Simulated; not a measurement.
**SbMe3 (C3H9Sb): a spread of methods and bases**

Aim: run SbMe3 (C3H9Sb) under a spread of inputs, and see what each costs and gives.

Computed with an electronic-structure code, Gaussian basis. Level: the settings change from run to run.

2 further runs of the same task are left out: 2 set aside as unsound or not needed. Runs told in other sessions of the task aren't counted.

## 1. The molecule

An earlier PBE0-D4/def2-SVP relaxation fixed the geometry. Sb takes a core potential in def2 sets; no spin-orbit term is included.

13 atoms, charge 0, spin multiplicity 1.

Atoms are counted from 1 here; the program's logs count them from 0.

Bond lengths: Sb1–C2 2.172 Å, Sb1–C6 2.172 Å, Sb1–C10 2.172 Å, C2–H3 1.100 Å, C2–H4 1.100 Å, C2–H5 1.100 Å, C6–H7 1.100 Å, C6–H8 1.100 Å, C6–H9 1.100 Å, C10–H11 1.100 Å, C10–H12 1.100 Å, C10–H13 1.100 Å. Angles: C2–Sb1–C6 94.3°, C2–Sb1–C10 94.3°, C6–Sb1–C10 94.3°, Sb1–C2–H3 109.8°, Sb1–C2–H4 110.2°, Sb1–C2–H5 109.7°, H3–C2–H4 109.3°, H3–C2–H5 108.5°, H4–C2–H5 109.3°, Sb1–C6–H7 110.2°, Sb1–C6–H8 109.8°, Sb1–C6–H9 109.7°, H7–C6–H8 109.3°, H7–C6–H9 109.3°, H8–C6–H9 108.5°, Sb1–C10–H11 109.7°, Sb1–C10–H12 109.8°, Sb1–C10–H13 110.2° and more.

## 2. r2SCAN/def2-SVP

Options: finite nuclei, high accuracy.

in.yaml reads:

```yaml
crystal:
  periodic: [false, false, false]
  atoms:
    - {symbol: Sb, position_ang: [0.004490, 0.001005, 1.201746]}
    - {symbol: C, position_ang: [1.839667, -0.009930, 0.039664]}
    - {symbol: H, position_ang: [2.445508, 0.872459, 0.292314]}
    - {symbol: H, position_ang: [1.608927, 0.003507, -1.035607]}
    - {symbol: H, position_ang: [2.422668, -0.912370, 0.274731]}
    - {symbol: C, position_ang: [-0.911102, 1.597491, 0.047950]}
    - {symbol: H, position_ang: [-0.806148, 1.397295, -1.028400]}
    - {symbol: H, position_ang: [-0.426503, 2.555054, 0.288270]}
    - {symbol: H, position_ang: [-1.978706, 1.673581, 0.300840]}
    - {symbol: C, position_ang: [-0.927815, -1.587342, 0.050121]}
    - {symbol: H, position_ang: [-1.999947, -1.639370, 0.289645]}
    - {symbol: H, position_ang: [-0.466056, -2.552321, 0.305214]}
    - {symbol: H, position_ang: [-0.804983, -1.399069, -1.026488]}
basis:
  gaussian: {orbitals: def2-SVP, nuclear_model: gaussian}
hamiltonian: {xc: {name: r2SCAN}}
accuracy: high
output: {forces: true}
```

Run with:

```console
$ dft run in.yaml --threads 4 --pin off --events-out ev --progress --plain --max-ram 3916MiB
```

Output (excerpt; [...] marks lines left out):

```text
Functional definition: r2SCAN
  name "r2SCAN"
  cite "Furness, Kaplan, Ning, Perdew & Sun, J. Phys. Chem. Lett. 11, 8208 (2020) doi:10.1021/acs.jpclett.0c02405"
  cite "Furness, Kaplan, Ning, Perdew & Sun, J. Phys. Chem. Lett. 11, 9248 (2020) doi:10.1021/acs.jpclett.0c03077"
  parent r2scan
[...]
2875 factors; integrals over basis functions are off by at most 9.2e-9 eV
[...]
mean field -9793.28745410 eV, -359.8966758097 hartree, gradient 4.9e-8 eV, S^2 0.000000; 0 other end points of the search recorded, 0 dependent functions left out
[...]
reference -9793.28745492 eV, -359.8966758398 hartree; 25, 25 occupied and 88, 88 virtual orbitals, 2875 factors
Total energy: -9793.28745492 eV, -359.8966758398 hartree
Atom 0 at     0.004490     0.001005     1.201746 Å, force     0.000764     0.000103     0.236540 eV/Å
Atom 1 at     1.839667    -0.009930     0.039664 Å, force     0.055597    -0.000362    -0.053992 eV/Å
Atom 2 at     2.445508     0.872459     0.292314 Å, force     0.015147     0.013709     0.001527 eV/Å
Atom 3 at     1.608927     0.003507    -1.035607 Å, force    -0.000631    -0.000425    -0.028650 eV/Å
Atom 4 at     2.422668    -0.912370     0.274731 Å, force     0.015379    -0.013661     0.002339 eV/Å
Atom 5 at    -0.911102     1.597491     0.047950 Å, force    -0.027856     0.048558    -0.053900 eV/Å
Atom 6 at    -0.806148     1.397295    -1.028400 Å, force     0.000370    -0.000437    -0.028789 eV/Å
Atom 7 at    -0.426503     2.555054     0.288270 Å, force     0.004422     0.019994     0.002002 eV/Å
Atom 8 at    -1.978706     1.673581     0.300840 Å, force    -0.019320     0.006710     0.001885 eV/Å
Atom 9 at    -0.927815    -1.587342     0.050121 Å, force    -0.028465    -0.048127    -0.054070 eV/Å
Atom 10 at    -1.999947    -1.639370     0.289645 Å, force    -0.019499    -0.006674     0.002485 eV/Å
Atom 11 at    -0.466056    -2.552321     0.305214 Å, force     0.004210    -0.020094     0.001476 eV/Å
Atom 12 at    -0.804983    -1.399069    -1.026488 Å, force    -0.000119     0.000704    -0.028853 eV/Å
Dipole moment:    -0.000444    -0.000080    -0.134537 e Å
```

Run time: 7 s. Hardware: 4 threads of Arm Neoverse V2, shared host.

Largest force 0.237 eV/Å, dipole 0.65 D.

## 3. PBE0/def2-SVP

This run has high accuracy, the search for lower states set to off.

in.yaml: that of step 2 with these lines changed.

```diff
@@ -17,5 +17,6 @@
 basis:
-  gaussian: {orbitals: def2-SVP, nuclear_model: gaussian}
-hamiltonian: {xc: {name: r2SCAN}}
+  gaussian: {orbitals: def2-SVP}
+hamiltonian: {xc: {name: PBE0}}
 accuracy: high
+scf: {lower_state_search: off}
 output: {forces: true}
```

Same command.

Output (excerpt; [...] marks lines left out):

```text
Functional definition: PBE0
  name "PBE0"
  cite "Adamo & Barone, J. Chem. Phys. 110, 6158 (1999) doi:10.1063/1.478522"
  cite "Perdew, Burke & Ernzerhof, Phys. Rev. Lett. 77, 3865 (1996) doi:10.1103/PhysRevLett.77.3865"
  parent pbe
[...]
2875 factors; integrals over basis functions are off by at most 9.4e-9 eV
[...]
mean field -9789.03070590 eV, -359.7402431984 hartree, gradient 6.6e-8 eV, S^2 0.000000; 0 other end points of the search recorded, 0 dependent functions left out
[...]
reference -9789.03070856 eV, -359.7402432962 hartree; 25, 25 occupied and 88, 88 virtual orbitals, 2875 factors
Total energy: -9789.03070856 eV, -359.7402432962 hartree
Atom 0 at     0.004490     0.001005     1.201746 Å, force    -0.000110    -0.000071    -0.005012 eV/Å
Atom 1 at     1.839667    -0.009930     0.039664 Å, force     0.011739    -0.000275     0.004336 eV/Å
[...]
Atom 5 at    -0.911102     1.597491     0.047950 Å, force    -0.005716     0.010399     0.004226 eV/Å
Atom 6 at    -0.806148     1.397295    -1.028400 Å, force    -0.002016     0.004173    -0.001090 eV/Å
Atom 7 at    -0.426503     2.555054     0.288270 Å, force    -0.003138     0.001449    -0.000547 eV/Å
Atom 8 at    -1.978706     1.673581     0.300840 Å, force     0.000366     0.003649    -0.000933 eV/Å
Atom 9 at    -0.927815    -1.587342     0.050121 Å, force    -0.006203    -0.009975     0.003981 eV/Å
Atom 10 at    -1.999947    -1.639370     0.289645 Å, force     0.000385    -0.004134    -0.000112 eV/Å
Atom 11 at    -0.466056    -2.552321     0.305214 Å, force    -0.002813    -0.001489    -0.001308 eV/Å
Atom 12 at    -0.804983    -1.399069    -1.026488 Å, force    -0.002895    -0.003642    -0.001109 eV/Å
Dipole moment:    -0.000430    -0.000078    -0.129481 e Å
Checks for a lower state left out: stability, starts, cluster_reference, orbital_swaps, neighbouring_geometries, increment
```

Run time: 3.7 s. Hardware: 4 threads of Arm Neoverse V2, shared host.

Largest force 0.013 eV/Å, dipole 0.62 D.

## 4. r2SCAN0/def2-TZVP


in.yaml reads:

```yaml
crystal:
  periodic: [false, false, false]
  atoms:
    - {symbol: Sb, position_ang: [-0.055282, -0.002208, 1.268980]}
    - {symbol: C, position_ang: [1.811448, 0.150479, -0.007846]}
    - {symbol: H, position_ang: [2.469468, 0.897385, 0.253196]}
    - {symbol: H, position_ang: [1.642576, 0.025826, -1.025766]}
    - {symbol: H, position_ang: [2.464512, -0.982295, 0.413993]}
    - {symbol: C, position_ang: [-1.104109, 1.556723, -0.001925]}
    - {symbol: H, position_ang: [-0.909744, 1.454000, -0.946767]}
    - {symbol: H, position_ang: [-0.332350, 2.524098, 0.321448]}
    - {symbol: H, position_ang: [-1.965675, 1.648700, 0.222984]}
    - {symbol: C, position_ang: [-1.082601, -1.584079, -0.010609]}
    - {symbol: H, position_ang: [-1.927653, -1.636505, 0.061632]}
    - {symbol: H, position_ang: [-0.551098, -2.493391, 0.338151]}
    - {symbol: H, position_ang: [-0.693238, -1.418293, -1.024656]}
basis:
  gaussian: {orbitals: def2-TZVP}
hamiltonian: {xc: {name: r2SCAN0}}
output: {forces: true}
```

Same command.

Output (excerpt; [...] marks lines left out):

```text
Functional definition: r2SCAN0
  name "r2SCAN0"
  cite "Bursch, Neugebauer, Ehlert & Grimme, J. Chem. Phys. 156, 134105 (2022) doi:10.1063/5.0086040"
  cite "Furness, Kaplan, Ning, Perdew & Sun, J. Phys. Chem. Lett. 11, 8208 (2020) doi:10.1021/acs.jpclett.0c02405"
  cite "Furness, Kaplan, Ning, Perdew & Sun, J. Phys. Chem. Lett. 11, 9248 (2020) doi:10.1021/acs.jpclett.0c03077"
  parent r2scan
[...]
1377 factors; their error is unknown
[...]
mean field -9791.55680821 eV, -359.8330757460 hartree, gradient 6.4e-5 eV, S^2 0.000000; 0 other end points of the search recorded, 0 dependent functions left out
[...]
reference -9791.55681885 eV, -359.8330761371 hartree; 25, 25 occupied and 172, 172 virtual orbitals, 1377 factors
Total energy: -9791.55681885 eV, -359.8330761371 hartree
Atom 0 at    -0.055282    -0.002208     1.268980 Å, force    -0.666486     0.398976    -2.680730 eV/Å
[...]
Atom 3 at     1.642576     0.025826    -1.025766 Å, force    -0.339649    -0.085110    -1.669930 eV/Å
Atom 4 at     2.464512    -0.982295     0.413993 Å, force    -1.970855     3.512440    -1.514040 eV/Å
Atom 5 at    -1.104109     1.556723    -0.001925 Å, force    13.603374     1.671647     4.120759 eV/Å
Atom 6 at    -0.909744     1.454000    -0.946767 Å, force     0.981129    -1.120691    -5.328905 eV/Å
Atom 7 at    -0.332350     2.524098     0.321448 Å, force    -2.850755    -2.367047    -0.820770 eV/Å
Atom 8 at    -1.965675     1.648700     0.222984 Å, force   -11.063069     1.612093     3.088209 eV/Å
Atom 9 at    -1.082601    -1.584079    -0.010609 Å, force    19.026912     0.663651    -0.871073 eV/Å
Atom 10 at    -1.927653    -1.636505     0.061632 Å, force   -16.706094    -0.774019     1.548031 eV/Å
Atom 11 at    -0.551098    -2.493391     0.338151 Å, force    -0.736098     0.293188    -0.260745 eV/Å
Atom 12 at    -0.693238    -1.418293    -1.024656 Å, force    -0.493578     0.130134     0.365368 eV/Å
Dipole moment:     0.000392    -0.021262    -0.051520 e Å
```

Run time: 3.9 s. Hardware: 4 threads of Arm Neoverse V2, shared host.

Largest force 19.058 eV/Å, dipole 0.27 D.

## 5. All runs side by side

| level | charge | multiplicity | geometry | functions | energy (eV) | time |
| --- | --- | --- | --- | --- | --- | --- |
| r2SCAN/def2-SVP | 0 | 1 | relaxed | 113 | -9793.287 | 7 s |
| PBE0/def2-SVP | 0 | 1 | relaxed | 113 | -9789.031 | 3.7 s |
| r2SCAN0/def2-TZVP | 0 | 1 | shaken | 197 | -9791.557 | 3.9 s |

## 6. What came out

| quantity | value |
| --- | --- |
| runs | 3 |
| quickest | PBE0/def2-SVP, 3.7 s |
| slowest | r2SCAN/def2-SVP, 7 s |
| spread of total energies, same state and geometry | 4.3 eV |
| dipole, same state and geometry | 0.62 to 0.65 D |

What this shows: The times lie within a factor of two. The totals spread over 4 eV; they can't be compared across methods or bases. At the PBE0-D4/def2-SVP geometry and in the same state, the sound runs without point charges leave forces up to 0.24 eV/Å (r2SCAN/def2-SVP), against 19.1 eV/Å where the atoms were moved.
